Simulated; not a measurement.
A first try at a projected density of states of TlZn2Sb2, space group I4cm, using the Python package of the program (0.2.0).

The script, `pdos_tlzn2sb2.py`:
```python
"""Which atoms and shells make the states of TlZn2Sb2."""

import dft as az
import numpy as np

params = {
    "n_empty": 26,
}

xtal = (
    az.Lattice.from_parameters(8.524318, 8.524318, 7.489142, alpha=90, beta=90, gamma=90)
    .space_group(108, hermann_mauguin="I4cm")
    .atom("Zn", (0.358564, 0.141436, 0.365313))
    .atom("Tl", (0.0, 0.0, 0.247485))
    .atom("Sb", (0.153526, 0.346474, 0.509523))
    .primitive()
)

calc = (
    xtal.calculation()
    .functional(az.Functional.PBESOL)
    .kpoints(4, center="gamma")
    .occupations(az.OccupationsMethod.FIXED)
    .scf(extra_bands=params["n_empty"])
    .density_of_states(projected=True, energy_step=0.1)
)
def show(event):
    row = event["data"]
    if event["event"] == "scf_iter" and row.get("harris_foulkes_ev") is not None:
        print(f"  iteration {row['iter']:3d}  Harris-Foulkes {row['harris_foulkes_ev']:.5f} eV  residual {row['dr2_ev']:.2e}")


outcome = calc.session().plan().execute(on_event=show)
data = outcome.report

dos = outcome.density_of_states()
energy = np.asarray(dos.energies_ev) - dos.fermi_ev
curves = {}
for site in outcome.projected_density_of_states().sites:
    for shell in site.shells:
        weight = sum(np.sum(curve.g_bin_mean_per_ev, axis=0) for curve in shell.curves)
        name = f"{site.species} {shell.label}"
        curves[name] = curves.get(name, 0) + weight

step = energy[1] - energy[0]
windows = [(-6, -3), (-3, 0), (0, 4)]
print("states by shell in windows of E - E_F (eV):", windows)
for name, g in curves.items():
    print(f"{name:8s}", " ".join(f"{step * g[(energy >= a) & (energy < b)].sum():8.3f}" for a, b in windows))
filled = (energy < 0) & (energy > -6)
for name, g in curves.items():
    if g[filled].sum() * step > 0.5:
        print(f"centre of {name}: {np.average(energy[filled], weights=g[filled]):.2f} eV")
```

```console
$ python pdos_tlzn2sb2.py
DeckWarning: basis.ecutwfc = 420 eV, auto-derived from the records' recommended cutoffs: set by Zn (normal level)
  iteration   1  Harris-Foulkes -61346.65430 eV  residual 4.50e-02
RunWarning: iter 1: σ=0 fill of 67 bands saw a band overlap (occupied 8.3749 eV > unoccupied 7.7328 eV) — on an unconverged iterate often a transient of an unconverged empty band; one that stands at the close is told there (band_overlap_at_count); if the run fails to converge, the spectrum is likely genuinely metallic [...]
  iteration   2  Harris-Foulkes -61346.63660 eV  residual 1.26e-02
  iteration   3  Harris-Foulkes -61346.63477 eV  residual 4.28e-03
  iteration   4  Harris-Foulkes -61346.63342 eV  residual 4.21e-04
  iteration   5  Harris-Foulkes -61346.63344 eV  residual 5.03e-05
  iteration   6  Harris-Foulkes -61346.63357 eV  residual 6.03e-06
  iteration   7  Harris-Foulkes -61346.63357 eV  residual 2.23e-07
  iteration   8  Harris-Foulkes -61346.63357 eV  residual 2.29e-08
RunWarning: a fill by count may have filled part of one level: at k-index 7 the highest filled band, 7.964486 eV, and the lowest empty band, 7.964486 eV, stand 2.807e-13 eV apart, within the solve's uncertainty, 3.162e-4 eV. If they are one level, whatever splits it, however little, can move the result. A smearing [...]
RunWarning: the bands overlap at the fill by count (67 filled at each k-point of a channel): the highest filled level, 8.339913 eV at k-index 0, stands 0.6423 eV over the lowest empty one, 7.697567 eV at k-index 5, so that a fill of the lowest levels lies lower and no gap is reported. A metal, or a carrier in a host's [...]
states by shell in windows of E - E_F (eV): [(-6, -3), (-3, 0), (0, 4)]
Zn 4S       2.023    0.545    2.799
Zn 3D       0.409    0.293    0.071
Tl 6S       1.365    0.520    0.144
Tl 6P       0.606    1.486    6.431
Tl 5D       0.021    0.026    0.010
Sb 5S       0.734    0.333    0.589
Sb 5P       4.069   11.865    4.061
Sb 4D       0.004    0.003    0.006
centre of Zn 4S: -3.83 eV
centre of Zn 3D: -3.48 eV
centre of Tl 6S: -4.11 eV
centre of Tl 6P: -2.47 eV
centre of Sb 5S: -3.60 eV
centre of Sb 5P: -2.09 eV
```
(Warnings from the package without file and line, shortened.)

No error stopped it. What is wrong with the input all the same?

The fault: fixed occupations, though the bands overlap at this level of theory. Mended:

```diff
--- before
+++ after
@@ -6,2 +6,4 @@
 params = {
+    "smearing": "fermi_dirac",
+    "sigma": 0.05,
     "n_empty": 26,
@@ -22,3 +24,3 @@
     .kpoints(4, center="gamma")
-    .occupations(az.OccupationsMethod.FIXED)
+    .occupations(params["smearing"], width=params["sigma"])
     .scf(extra_bands=params["n_empty"])
```

With that change:

```console
$ python pdos_tlzn2sb2.py
DeckWarning: basis.ecutwfc = 420 eV, auto-derived from the records' recommended cutoffs: set by Zn (normal level)
  iteration   1  Harris-Foulkes -61346.87827 eV  residual 4.21e-02
  iteration   2  Harris-Foulkes -61346.87682 eV  residual 3.38e-02
  iteration   3  Harris-Foulkes -61346.86003 eV  residual 3.96e-03
  iteration   4  Harris-Foulkes -61346.85930 eV  residual 5.36e-04
  iteration   5  Harris-Foulkes -61346.85926 eV  residual 4.50e-05
  iteration   6  Harris-Foulkes -61346.85940 eV  residual 5.10e-06
  iteration   7  Harris-Foulkes -61346.85940 eV  residual 4.42e-07
  iteration   8  Harris-Foulkes -61346.85940 eV  residual 9.71e-08
states by shell in windows of E - E_F (eV): [(-6, -3), (-3, 0), (0, 4)]
Zn 4S       1.844    0.812    2.446
Zn 3D       0.777    0.297    0.109
Tl 6S       2.438    0.612    0.150
Tl 6P       0.490    1.550    5.813
Tl 5D       0.025    0.027    0.011
Sb 5S       0.788    0.470    0.577
Sb 5P       3.233   11.426    5.141
Sb 4D       0.004    0.003    0.006
centre of Zn 4S: -3.53 eV
centre of Zn 3D: -4.19 eV
centre of Tl 6S: -4.42 eV
centre of Tl 6P: -2.28 eV
centre of Sb 5S: -3.64 eV
centre of Sb 5P: -1.97 eV
```
(Warnings from the package without file and line.)

Notes:
- Absolute energies stand on the zero of these potentials, so only differences at equal settings mean something. A total without «per atom» is that of the whole cell that was run.
- For a metal this k-point mesh is coarse: on a finer one energies can move by several to tens of meV an atom and pressures by half a GPa or more, differences at one mesh by less.
- Spin-orbit coupling, which matters for elements this heavy, is left out.
- The structure comes from a database of computed cells and needn't be a stable or known phase.
- Curves are summed over the cell's atoms. Only shells that the potentials hold have channels, so projections don't add up to the total, least of all where a shell is missing (p of most metals); heights and places of peaks move with the mesh.
- The computed bands are complete only to about 8.6 eV above the Fermi level; beyond that the density of states is undercounted.
- A band centre counts only the states inside the window taken.
- Wall time of the script: 21 s on 1 thread of Intel(R) Xeon(R) 6975P-C (Granite Rapids), with other jobs on the host, peak memory 0.71 GiB.
